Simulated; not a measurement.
# MgScAlO4: lattice vibrations and screening, part 3 of 4

This session takes MgScAlO4 and sets out to relax the cell, tighten the relaxation for response calculations, compute its response and compute the phonons at Γ and, if it has a gap, its response to an electric field.

DFT PBE, scalar-relativistic, plane waves, PAW.

## (4) Relaxing to 0.001 eV/Å

Response runs need a geometry at rest under their own mesh and occupations; hence this stricter relaxation.

Input file input.yaml:

```yaml
crystal:
  lattice:
    - [1.6352621324, 0.9441190323, 8.3407662226]
    - [-1.6352621324, 0.9441190323, 8.3407662226]
    - [0.0, -1.8882380647, 8.3407662226]
  atoms:
    - { symbol: Mg, position: [0.7829019666, 0.7829019666, 0.7829019666] }
    - { symbol: Sc, position: [0.9954418301, 0.9954418301, 0.9954418301] }
    - { symbol: Al, position: [0.2132828385, 0.2132828385, 0.2132828385] }
    - { symbol: O, position: [0.8792274005, 0.8792274005, 0.8792274005] }
    - { symbol: O, position: [0.1380516241, 0.1380516241, 0.1380516241] }
    - { symbol: O, position: [0.7030284286, 0.7030284286, 0.7030284286] }
    - { symbol: O, position: [0.2877625715, 0.2877625715, 0.2877625715] }
basis:
  ecutwfc: 420
kpoints:
  mp_grid: { grid: [3, 3, 3] }
hamiltonian:
  xc: pbe
scf:
  occupations: { method: fixed }
output:
  forces: true
  stress: true
  eigenvalues: true
relax:
  adjacent_minimum: "off"
  f_tol: 0.001
  max_steps: 60
  cell: { stress_tol: 0.01 }
```

Run with:

```bash
> dft run input.yaml --threads 1 --pin off --max-ram 2560MiB --backend cpu --events-out ev --progress --plain --runs-dir out
```

Log:

```text
Warning: RAYON_NUM_THREADS=1 ignored (pool sized by the plan → 1); use --threads N
basis.fft_grid_basis auto: the FFT boxes are laid along the combinations [[1, 0, -1], [0, 1, -1], [0, 0, 1]] of the cell's own vectors, 3.271, 3.271 and 8.552 Å long. The dense box has 24×24×60 points. Along the cell's own vectors, as sized, it would have 60×60×60, 6.25 times as many. Of the 6 symmetry operations that the crystal satisfies within crystal.symmetry.tolerance (time reversal apart; of a slab, those that keep its plane) the dense box along the cell's own vectors carries 6, and the one as laid loses 4 of those. basis.fft_grid_basis: typed keeps the cell's own vectors: state it where this run's energies or levels are differenced outside the engine with another run's, or held beside a run that keeps those vectors.
Engine: dft, x86_64-unknown-linux-gnu
Pseudopotentials: kind: paw
Pseudopotential: Mg, paw, valence charge 10, recommended cutoff 420 eV (normal), Mg.paw
Pseudopotential: Sc, paw, valence charge 11, recommended cutoff 420 eV (normal), Sc.paw
Pseudopotential: Al, paw, valence charge 3, recommended cutoff 420 eV (normal), Al.paw
Pseudopotential: O, paw, valence charge 6, recommended cutoff 420 eV (normal), O.paw
Functional definition: PBE
  parameter kappa = 0.804
  parameter beta = 0.06672455060314922
  exchange = pbe_x(kappa = kappa, mu = beta*pi^2/3)
  correlation = pbe_c(beta = beta)
Crystal: 7 atoms, lattice volume = 77.263 Å³
Basis set: ecut = 420 eV, 1527 PW (Γ), FFT grids on a1−a3, a2−a3, a3, exchange–correlation on 48×48×120 points (8 copies of the dense FFT grid, shifted against one another)
Bands: 31, of which v1, the nominal top of the filled ones, is band 24 counted from 1 (23 counted from 0)
Symmetry: 6 space group operations
Space group: R3m (ITA 160), of the structure as read, at distance tolerance 4.3e-5 Å
k-points: 6 of 27 (time reversal used)
Non-local potential: Mg, projectors of the file, l = 0: 3, l = 1: 2, l = 2: 1
Non-local potential: Sc, projectors of the file, l = 0: 3, l = 1: 2, l = 2: 3, l = 3: 1
Non-local potential: Al, projectors of the file, l = 0: 2, l = 1: 2, l = 2: 1
Non-local potential: O, projectors of the file, l = 0: 2, l = 1: 2, l = 2: 1
PAW form: soft (Blöchl's): semilocal exchange-correlation on the pseudo side does not see the compensation charge
PAW one-centre angular grid: Mg, 110 points (default); XC on 64 Gauss nodes
PAW one-centre angular grid: Sc, 590 points (default); XC on 64 Gauss nodes
PAW one-centre angular grid: Al, 110 points (default); XC on 64 Gauss nodes
PAW one-centre angular grid: O, 110 points (default); XC on 64 Gauss nodes
Initial density: superposition of atomic densities (neutral atoms: chi_scale 0, normalization atom), corrected by the library's trained network
Initial wavefunctions: pseudopotential atomic-orbital guess
Functional: x = pbe(κ = 0.804, μ = 0.2195149727645171), c = pbe(β = 0.06672455060314922)
SCF iter   1: F=—  HF=-6878.495479 eV  |F-HF|=—  |Δ(HF+E_count)|=         —  Δρ=2.25e-3  dr2=4.87e-3  ethr=1.77e-3  ⟨swp⟩=4.3  Hψ=700  notcnv=0  defer=22
preconditioner: auto → Resta (q_TF=auto, 2.520 Å⁻¹)  ε∞=3.9  [insulator: Δε(μ)=4.281 eV  Ē_g=15.375 eV  n_scr=24 (ndim 8)  ℏωp=26.0 eV  f_vac=0.013  ε∞_Penn≈3.9]
SCF iter   2: F=—  HF=-6878.494691 eV  |F-HF|=—  |Δ(HF+E_count)|=   7.88e-4  Δρ=1.08e-3  dr2=7.56e-4  ethr=1.01e-5  ⟨swp⟩=2.3  Hψ=347  notcnv=0  defer=28
SCF iter   3: F=—  HF=-6878.494779 eV  |F-HF|=—  |Δ(HF+E_count)|=   8.79e-5  Δρ=4.75e-4  dr2=2.28e-4  ethr=1.58e-6  ⟨swp⟩=2.0  Hψ=253  notcnv=0  defer=25
SCF iter   4: F=—  HF=-6878.494845 eV  |F-HF|=—  |Δ(HF+E_count)|=   6.65e-5  Δρ=1.39e-4  dr2=1.44e-5  ethr=4.74e-7  ⟨swp⟩=2.2  Hψ=265  notcnv=0  defer=24
SCF iter   5: F=—  HF=-6878.494844 eV  |F-HF|=—  |Δ(HF+E_count)|=   1.90e-6  Δρ=6.38e-5  dr2=3.04e-6  ethr=3.00e-8  ⟨swp⟩=2.0  Hψ=299  notcnv=0  defer=14
SCF iter   6: F=—  HF=-6878.494844 eV  |F-HF|=—  |Δ(HF+E_count)|=   6.16e-7  Δρ=2.11e-5  dr2=3.19e-7  ethr=6.33e-9  ⟨swp⟩=2.0  Hψ=248  notcnv=0  defer=14
SCF iter   7: F=-6878.494844 eV  HF=-6878.494844 eV  |F-HF|=1.53e-8  |Δ(HF+E_count)|=   2.14e-7  Δρ=6.54e-6  dr2=3.11e-8  ethr=2.08e-10  ⟨swp⟩=9.7  Hψ=866  notcnv=0
SCF 1 converged in 7 iterations: F = -6878.494844 eV  dr2 = 3.11e-8
relax step   1: F+E_penalty+E_count = -6878.49484441 eV  Δ(F+E_penalty+E_count) = +0.000e0 eV  max|allowed force component| = 1.160e-3 eV/Å  Δτ_max = 0.0000 Å  P = -0.004 GPa  Ω = 77.263 Å³  (7 SCF iters, dr2 threshold 1.00e-7 eV, accepted)
Crystal: 7 atoms, lattice volume = 77.261 Å³
Initial density: handed on by an earlier stage of this run
Initial wavefunctions: those handed on with the density
iter 1 solved again at ethr=2.31e-10 eV; its pass at ethr=3.10e-3 eV (dr2=1.11e-7 eV) is discarded
SCF iter   1: F=—  HF=-6878.494857 eV  |F-HF|=—  |Δ(HF+E_count)|=         —  Δρ=1.44e-5  dr2=1.36e-7  ethr=2.31e-10  ⟨swp⟩=2.0  Hψ=751  notcnv=0
preconditioner: auto → Resta (q_TF=auto, 2.520 Å⁻¹)  ε∞=3.9  [insulator: Δε(μ)=4.270 eV  Ē_g=15.376 eV  n_scr=24 (ndim 8)  ℏωp=26.0 eV  f_vac=0.014  ε∞_Penn≈3.9]
SCF iter   2: F=—  HF=-6878.494851 eV  |F-HF|=—  |Δ(HF+E_count)|=   6.11e-6  Δρ=8.83e-6  dr2=4.39e-8  ethr=2.31e-10  ⟨swp⟩=3.0  Hψ=386  notcnv=0
SCF iter   3: F=—  HF=-6878.494851 eV  |F-HF|=—  |Δ(HF+E_count)|=   1.19e-9  Δρ=4.34e-6  dr2=1.31e-8  ethr=9.15e-11  ⟨swp⟩=2.2  Hψ=238  notcnv=0
SCF iter   4: F=—  HF=-6878.494851 eV  |F-HF|=—  |Δ(HF+E_count)|=   8.99e-9  Δρ=1.27e-6  dr2=1.25e-9  ethr=2.74e-11  ⟨swp⟩=2.0  Hψ=246  notcnv=0
SCF iter   5: F=—  HF=-6878.494851 eV  |F-HF|=—  |Δ(HF+E_count)|=  7.12e-10  Δρ=1.11e-6  dr2=5.63e-10  ethr=2.60e-12  ⟨swp⟩=2.0  Hψ=284  notcnv=0
SCF iter   6: F=—  HF=-6878.494851 eV  |F-HF|=—  |Δ(HF+E_count)|=  1.65e-10  Δρ=7.45e-7  dr2=2.11e-10  ethr=1.17e-12  ⟨swp⟩=2.0  Hψ=255  notcnv=0
SCF iter   7: F=-6878.494851 eV  HF=-6878.494851 eV  |F-HF|=3.64e-12  |Δ(HF+E_count)|=  1.01e-10  Δρ=1.89e-7  dr2=1.34e-11  ethr=1.00e-12  ⟨swp⟩=5.8  Hψ=771  notcnv=0
SCF 2 converged in 7 iterations: F = -6878.494851 eV  dr2 = 1.34e-11
relax step   2: F+E_penalty+E_count = -6878.49485056 eV  Δ(F+E_penalty+E_count) = -6.155e-6 eV  max|allowed force component| = 6.192e-4 eV/Å  Δτ_max = 0.0001 Å  P = -0.001 GPa  Ω = 77.261 Å³  energy of the carried Pulay correction = +5.990e-6 eV  (7 SCF iters, dr2 threshold 8.41e-11 eV, accepted)
Initial wavefunctions: pseudopotential atomic-orbital guess (no wavefunctions were taken with the density)
iter 1 solved again at ethr=1.46e-8 eV; its pass at ethr=3.10e-3 eV (dr2=6.99e-6 eV) is discarded
SCF iter   1: F=—  HF=-6878.494856 eV  |F-HF|=—  |Δ(HF+E_count)|=         —  Δρ=1.05e-5  dr2=4.03e-8  ethr=1.46e-8  ⟨swp⟩=3.2  Hψ=1200  notcnv=0  defer=26
preconditioner: auto → Resta (q_TF=auto, 2.520 Å⁻¹)  ε∞=3.9  [insulator: Δε(μ)=4.270 eV  Ē_g=15.380 eV  n_scr=24 (ndim 8)  ℏωp=26.0 eV  f_vac=0.014  ε∞_Penn≈3.9]
SCF iter   2: F=—  HF=-6878.494851 eV  |F-HF|=—  |Δ(HF+E_count)|=   5.34e-6  Δρ=6.83e-6  dr2=2.33e-8  ethr=8.39e-11  ⟨swp⟩=3.0  Hψ=412  notcnv=0  defer=16
SCF iter   3: F=—  HF=-6878.494851 eV  |F-HF|=—  |Δ(HF+E_count)|=   1.82e-9  Δρ=3.46e-6  dr2=4.80e-9  ethr=4.86e-11  ⟨swp⟩=2.0  Hψ=210  notcnv=0  defer=16
SCF iter   4: F=—  HF=-6878.494851 eV  |F-HF|=—  |Δ(HF+E_count)|=  7.11e-10  Δρ=2.14e-6  dr2=1.62e-9  ethr=9.99e-12  ⟨swp⟩=1.8  Hψ=239  notcnv=0  defer=16
SCF iter   5: F=—  HF=-6878.494851 eV  |F-HF|=—  |Δ(HF+E_count)|=  4.79e-10  Δρ=1.59e-6  dr2=9.12e-10  ethr=3.37e-12  ⟨swp⟩=1.0  Hψ=172  notcnv=0  defer=16
SCF iter   6: F=—  HF=-6878.494851 eV  |F-HF|=—  |Δ(HF+E_count)|=  2.45e-10  Δρ=1.17e-6  dr2=5.02e-10  ethr=1.90e-12  ⟨swp⟩=1.3  Hψ=176  notcnv=0  defer=16
SCF iter   7: F=—  HF=-6878.494851 eV  |F-HF|=—  |Δ(HF+E_count)|=  8.00e-11  Δρ=9.91e-7  dr2=3.56e-10  ethr=1.05e-12  ⟨swp⟩=1.2  Hψ=173  notcnv=0  defer=16
SCF iter   8: F=—  HF=-6878.494851 eV  |F-HF|=—  |Δ(HF+E_count)|=  1.36e-10  Δρ=5.81e-7  dr2=1.23e-10  ethr=1.00e-12  ⟨swp⟩=1.0  Hψ=172  notcnv=0  defer=16
SCF iter   9: F=—  HF=-6878.494851 eV  |F-HF|=—  |Δ(HF+E_count)|=  4.82e-11  Δρ=3.10e-7  dr2=3.54e-11  ethr=1.00e-12  ⟨swp⟩=1.0  Hψ=172  notcnv=0  defer=16
SCF iter  10: F=-6878.494851 eV  HF=-6878.494851 eV  |F-HF|=0.00e0  |Δ(HF+E_count)|=  2.00e-11  Δρ=4.59e-9  dr2=1.47e-14  ethr=1.00e-12  ⟨swp⟩=10.0  Hψ=1021  notcnv=0
SCF 3 converged in 10 iterations: F = -6878.494851 eV  dr2 = 1.47e-14
relax step   3: F+E_penalty+E_count = -6878.49485056 eV  Δ(F+E_penalty+E_count) = -1.819e-12 eV  max|allowed force component| = 6.193e-4 eV/Å  Δτ_max = 0.0000 Å  P = -0.001 GPa  Ω = 77.261 Å³  stress off target by 2.65e-2 GPa  SCF on the basis re-selected at this cell (its energy is not comparable with the rows above)  (10 SCF iters)
basis re-selected at this cell: Δ(F+E_penalty+E_count) = -1.819e-12 eV, ΔP = -0.000 GPa vs the last step (what re-selecting the basis moved, of the pressure what is left beyond the Pulay correction that the steps carried, after the strain that the cell walked since its last selection, with what the two solves' SCF thresholds leave and, on support functions, any second-order correction that the steps lacked; it is no measure of the basis error at this ecutwfc). This SCF's stress stands 2.65e-2 GPa from its target on what of the cell is left free (relax.cell.stress_tol is 1.00e-2 GPa) and its largest allowed force component is 6.19e-4 eV/Å (relax.f_tol is 1.00e-3 eV/Å): not within both, so this SCF does not close the relaxation
Crystal: 7 atoms, lattice volume = 77.262 Å³
iter 1 solved again at ethr=5.19e-10 eV; its pass at ethr=3.10e-3 eV (dr2=2.49e-7 eV) is discarded
SCF iter   1: F=—  HF=-6878.494851 eV  |F-HF|=—  |Δ(HF+E_count)|=         —  Δρ=2.21e-5  dr2=2.43e-7  ethr=5.19e-10  ⟨swp⟩=2.2  Hψ=752  notcnv=0
SCF iter   2: F=—  HF=-6878.494845 eV  |F-HF|=—  |Δ(HF+E_count)|=   5.80e-6  Δρ=1.05e-5  dr2=5.11e-8  ethr=5.07e-10  ⟨swp⟩=2.5  Hψ=324  notcnv=0
SCF iter   3: F=—  HF=-6878.494845 eV  |F-HF|=—  |Δ(HF+E_count)|=  1.83e-10  Δρ=5.17e-6  dr2=1.25e-8  ethr=1.06e-10  ⟨swp⟩=2.0  Hψ=250  notcnv=0
SCF iter   4: F=—  HF=-6878.494845 eV  |F-HF|=—  |Δ(HF+E_count)|=   4.04e-9  Δρ=2.29e-6  dr2=3.10e-9  ethr=2.61e-11  ⟨swp⟩=2.0  Hψ=266  notcnv=0
SCF iter   5: F=-6878.494845 eV  HF=-6878.494845 eV  |F-HF|=1.05e-10  |Δ(HF+E_count)|=  1.41e-10  Δρ=7.11e-7  dr2=2.24e-10  ethr=3.66e-12  ⟨swp⟩=6.0  Hψ=781  notcnv=0
SCF 4 converged in 5 iterations: F = -6878.494845 eV  dr2 = 2.24e-10
relax step   4: F+E_penalty+E_count = -6878.49484547 eV  Δ(F+E_penalty+E_count) = +5.096e-6 eV  max|allowed force component| = 1.943e-3 eV/Å  Δτ_max = 0.0002 Å  P = -0.003 GPa  Ω = 77.262 Å³  energy of the carried Pulay correction = -6.464e-6 eV  (5 SCF iters, dr2 threshold 1.76e-9 eV, accepted)
Crystal: 7 atoms, lattice volume = 77.260 Å³
iter 1 solved again at ethr=5.24e-10 eV; its pass at ethr=3.10e-3 eV (dr2=2.51e-7 eV) is discarded
SCF iter   1: F=—  HF=-6878.494859 eV  |F-HF|=—  |Δ(HF+E_count)|=         —  Δρ=1.96e-5  dr2=3.59e-7  ethr=5.24e-10  ⟨swp⟩=2.0  Hψ=751  notcnv=0
SCF iter   2: F=—  HF=-6878.494854 eV  |F-HF|=—  |Δ(HF+E_count)|=   5.71e-6  Δρ=1.00e-5  dr2=7.30e-8  ethr=5.24e-10  ⟨swp⟩=2.5  Hψ=324  notcnv=0
SCF iter   3: F=—  HF=-6878.494854 eV  |F-HF|=—  |Δ(HF+E_count)|=   1.16e-8  Δρ=4.22e-6  dr2=1.54e-8  ethr=1.52e-10  ⟨swp⟩=2.0  Hψ=243  notcnv=0
SCF iter   4: F=—  HF=-6878.494854 eV  |F-HF|=—  |Δ(HF+E_count)|=   1.31e-9  Δρ=1.12e-6  dr2=1.02e-9  ethr=3.21e-11  ⟨swp⟩=2.0  Hψ=246  notcnv=0
SCF iter   5: F=-6878.494854 eV  HF=-6878.494854 eV  |F-HF|=2.09e-11  |Δ(HF+E_count)|=  1.19e-10  Δρ=4.74e-7  dr2=1.72e-10  ethr=1.00e-12  ⟨swp⟩=6.5  Hψ=810  notcnv=0
SCF 5 converged in 5 iterations: F = -6878.494854 eV  dr2 = 1.72e-10
relax step   5: F+E_penalty+E_count = -6878.49485375 eV  Δ(F+E_penalty+E_count) = -8.284e-6 eV  max|allowed force component| = 5.888e-4 eV/Å  Δτ_max = 0.0001 Å  P = +0.002 GPa  Ω = 77.260 Å³  energy of the carried Pulay correction = +1.482e-6 eV  (5 SCF iters, dr2 threshold 2.36e-10 eV, accepted)
iter 1 solved again at ethr=1.45e-8 eV; its pass at ethr=3.10e-3 eV (dr2=6.96e-6 eV) is discarded
SCF iter   1: F=—  HF=-6878.494773 eV  |F-HF|=—  |Δ(HF+E_count)|=         —  Δρ=1.11e-5  dr2=3.96e-8  ethr=1.45e-8  ⟨swp⟩=3.2  Hψ=1199  notcnv=0  defer=25
SCF iter   2: F=—  HF=-6878.494768 eV  |F-HF|=—  |Δ(HF+E_count)|=   5.64e-6  Δρ=7.18e-6  dr2=2.37e-8  ethr=8.24e-11  ⟨swp⟩=3.0  Hψ=415  notcnv=0  defer=15
SCF iter   3: F=—  HF=-6878.494768 eV  |F-HF|=—  |Δ(HF+E_count)|=  3.02e-10  Δρ=3.93e-6  dr2=5.09e-9  ethr=4.93e-11  ⟨swp⟩=2.0  Hψ=210  notcnv=0  defer=15
SCF iter   4: F=—  HF=-6878.494768 eV  |F-HF|=—  |Δ(HF+E_count)|=   3.55e-9  Δρ=2.13e-6  dr2=1.34e-9  ethr=1.06e-11  ⟨swp⟩=2.0  Hψ=213  notcnv=0  defer=15
SCF iter   5: F=—  HF=-6878.494768 eV  |F-HF|=—  |Δ(HF+E_count)|=   1.89e-9  Δρ=7.09e-7  dr2=1.95e-10  ethr=2.80e-12  ⟨swp⟩=2.0  Hψ=257  notcnv=0  defer=15
SCF iter   6: F=—  HF=-6878.494768 eV  |F-HF|=—  |Δ(HF+E_count)|=  4.73e-11  Δρ=3.81e-7  dr2=5.79e-11  ethr=1.00e-12  ⟨swp⟩=1.2  Hψ=173  notcnv=0  defer=15
SCF iter   7: F=—  HF=-6878.494768 eV  |F-HF|=—  |Δ(HF+E_count)|=  2.00e-11  Δρ=2.06e-7  dr2=1.61e-11  ethr=1.00e-12  ⟨swp⟩=1.0  Hψ=172  notcnv=0  defer=15
SCF iter   8: F=—  HF=-6878.494768 eV  |F-HF|=—  |Δ(HF+E_count)|=  3.64e-12  Δρ=1.23e-7  dr2=5.94e-12  ethr=1.00e-12  ⟨swp⟩=1.0  Hψ=172  notcnv=0  defer=15
SCF iter   9: F=-6878.494768 eV  HF=-6878.494768 eV  |F-HF|=0.00e0  |Δ(HF+E_count)|=  3.64e-12  Δρ=5.09e-8  dr2=9.47e-13  ethr=1.00e-12  ⟨swp⟩=10.5  Hψ=911  notcnv=0
SCF 6 converged in 9 iterations: F = -6878.494768 eV  dr2 = 9.47e-13
relax step   6: F+E_penalty+E_count = -6878.49476772 eV  Δ(F+E_penalty+E_count) = +8.603e-5 eV  max|allowed force component| = 6.263e-4 eV/Å  Δτ_max = 0.0000 Å  P = +0.002 GPa  Ω = 77.260 Å³  stress off target by 4.11e-3 GPa  SCF on the basis re-selected at this cell (its energy is not comparable with the rows above)  (9 SCF iters)
basis re-selected at this cell: Δ(F+E_penalty+E_count) = +8.603e-5 eV, ΔP = -0.000 GPa vs the last step (what re-selecting the basis moved, of the pressure what is left beyond the Pulay correction that the steps carried, after the strain that the cell walked since its last selection, with what the two solves' SCF thresholds leave and, on support functions, any second-order correction that the steps lacked; it is no measure of the basis error at this ecutwfc). This SCF's stress stands 4.11e-3 GPa from its target on what of the cell is left free (relax.cell.stress_tol is 1.00e-2 GPa) and its largest allowed force component is 6.26e-4 eV/Å (relax.f_tol is 1.00e-3 eV/Å): within both
SCF converged after 9 iterations
Free energy (F): -6878.494768 eV
Harris-Foulkes:  -6878.494768 eV  (|F-HF|=0.00e0)
Internal energy: -6878.494768 eV  (E = F + TS)
E sigma→0 (E₀):  -6878.494768 eV
Fermi energy:    6.902528 eV
--- Per-component energies (eV) ---
  E_band       = -477.414197
  E_kinetic    = 1074.609662
  E_local      = -3827.332805  (includes V_loc(G=0)·N_el)
  E_nonlocal   = 373.808023
  E_hartree    = 1384.878676
  E_xc         = -474.786395
  E_vxc        = -580.899864  (∫ρ·V_xc dr)
  E_paw        = -2346.175709  (= ΣΔE_a)
  E_vpaw       = -287.366633  (= ΣTr[D̂ρ^β])
  E_aug_tail   = 0.010066  (compensation charges beyond the density's cutoff)
  E_ewald      = -3063.506286
  E_smearing   = -0.000000  (= −TS)
  E_closure    = -0.000000  (closes the sum)
  Σ components = -6878.494768   (vs F -6878.494768, Δ=0.00e0)
--- Forces (eV/Å), atoms counted from 1 ---
  atom   1  Mg     0.00000000     0.00000000    -0.00049310
  atom   2  Sc     0.00000000     0.00000000    -0.00058306
  atom   3  Al     0.00000000    -0.00000000     0.00062685
  atom   4  O      0.00000000     0.00000000    -0.00039974
  atom   5  O     -0.00000000     0.00000000    -0.00019177
  atom   6  O      0.00000000    -0.00000000     0.00048786
  atom   7  O      0.00000000    -0.00000000     0.00055680
  max |Σ_I F_I| component: 3.84e-6 eV/Å
--- Stress (GPa, compression-positive) ---
        0.001170       0.000000       0.000000
        0.000000       0.001170      -0.000000
        0.000000      -0.000000       0.004110
  P = ⅓ Tr σ = 0.0021 GPa (0.021 kbar)
--- Band table (eV; the first three rows and the last of 6) ---
  k-point 0: bands = ["-65.0618", "-40.3956", "-31.8255", "-31.8127", "-31.8127", "-19.1617", "-18.8171", "-18.8171", "-11.1209", "-9.5845", "-9.2457", "-8.4466", "2.5970", "3.9538", "4.0507", "4.0507", "4.7104", "4.7104", "4.7255", "6.0347", "6.0347", "6.6839", "6.6839", "6.9025", "11.1729", "11.7840", "11.7840", "12.3848", "13.9332", "14.5973", "14.5973"]
  k-point 1: bands = ["-65.0605", "-40.3589", "-31.8357", "-31.8225", "-31.8177", "-19.2063", "-19.0558", "-18.8832", "-10.5058", "-9.2020", "-9.0720", "-8.6266", "1.6638", "3.2003", "3.5659", "3.7239", "4.2462", "4.7380", "5.1518", "5.6651", "5.8001", "6.0569", "6.2634", "6.6502", "11.5233", "12.4387", "12.6419", "13.4120", "13.9395", "14.6001", "14.9811"]
  k-point 2: bands = ["-65.0605", "-40.3589", "-31.8357", "-31.8225", "-31.8177", "-19.2063", "-19.0558", "-18.8832", "-10.5029", "-9.2466", "-9.0229", "-8.6338", "1.6549", "3.1756", "3.5686", "3.9455", "4.1898", "4.5421", "5.1278", "5.5772", "5.8418", "6.1981", "6.2440", "6.6791", "11.5125", "12.4612", "12.6415", "13.3324", "13.8084", "14.5995", "15.2563"]
  k-point 5: bands = ["-65.0605", "-40.3589", "-31.8357", "-31.8225", "-31.8177", "-19.2063", "-19.0558", "-18.8832", "-10.5031", "-9.2340", "-9.0405", "-8.6288", "1.6638", "3.2148", "3.5708", "3.7150", "4.2118", "4.9045", "5.0913", "5.3604", "5.9978", "6.1207", "6.1920", "6.6941", "11.5257", "12.4404", "12.6430", "13.2384", "14.0927", "14.6010", "14.9534"]
--- Relaxed structure (4 steps of the walk, 4 accepted, 2 SCFs on fresh bases) ---
  F+E_penalty+E_count = -6878.49476772 eV   max|allowed force component| = 6.263e-4 eV/Å   (the final SCF, on the basis selected at the relaxed cell)
  cell:  # Å, volume = 77.2600 Å³
    - [1.6351284370481107, 0.944041843272672, 8.341812817049535]
    - [-1.6351284370481107, 0.944041843272672, 8.341812817049535]
    - [1.1426274104354468e-20, -1.8880836865953479, 8.341812817043875]
  atoms:
    - { symbol: Mg, position: [0.7828990440174837, 0.7828990440174837, 0.7828990440174836] }
    - { symbol: Sc, position: [0.9954408632233438, 0.9954408632233438, 0.9954408632233438] }
    - { symbol: Al, position: [0.21328156718497976, 0.21328156718497976, 0.2132815671849797] }
    - { symbol: O, position: [0.8792289194776083, 0.8792289194776083, 0.8792289194776083] }
    - { symbol: O, position: [0.1380552115911241, 0.1380552115911241, 0.13805521159112413] }
    - { symbol: O, position: [0.7030305235946815, 0.7030305235946815, 0.7030305235946814] }
    - { symbol: O, position: [0.28776053081077946, 0.28776053081077946, 0.28776053081077946] }
```

It took 27 s on 1 thread of Intel Xeon at 2.50GHz (Skylake/Cascade Lake), shared host; peak memory 0.36 GiB.

The steps of the relaxation:

```
step  E - E(step 1) (eV/cell)  largest force component (eV/Å)  pressure (GPa)  volume (Å³)
   1                   0.0000                          0.0012            0.00        77.26
   2                   0.0000                          0.0006            0.00        77.26
   3                   0.0000                          0.0006            0.00        77.26
   4                   0.0000                          0.0019            0.00        77.26
   5                   0.0000                          0.0006            0.00        77.26
   6                   0.0001                          0.0006            0.00        77.26
```

Step 1 is the start. Steps 3, 6 each repeat the geometry before them on a plane-wave basis chosen anew, so the energy can jump there without any move.

Lengths and angles in the start's conventional setting:

|  | before | after | change |
| --- | --- | --- | --- |
| a (Å) | 3.271 | 3.270 | 0.0 % |
| b (Å) | 3.271 | 3.270 | 0.0 % |
| c (Å) | 25.022 | 25.025 | 0.0 % |
| volume (Å³/atom) | 11.04 | 11.04 | 0.0 % |
| shortest distance (Å) | 1.864 | 1.864 | 0.0 % |
| space group (0.01 Å) | R3m | R3m | same |

Forces and stress were held to the start's 6 operations: a distortion of lower symmetry was not tested.

[end of part 3 of 4]
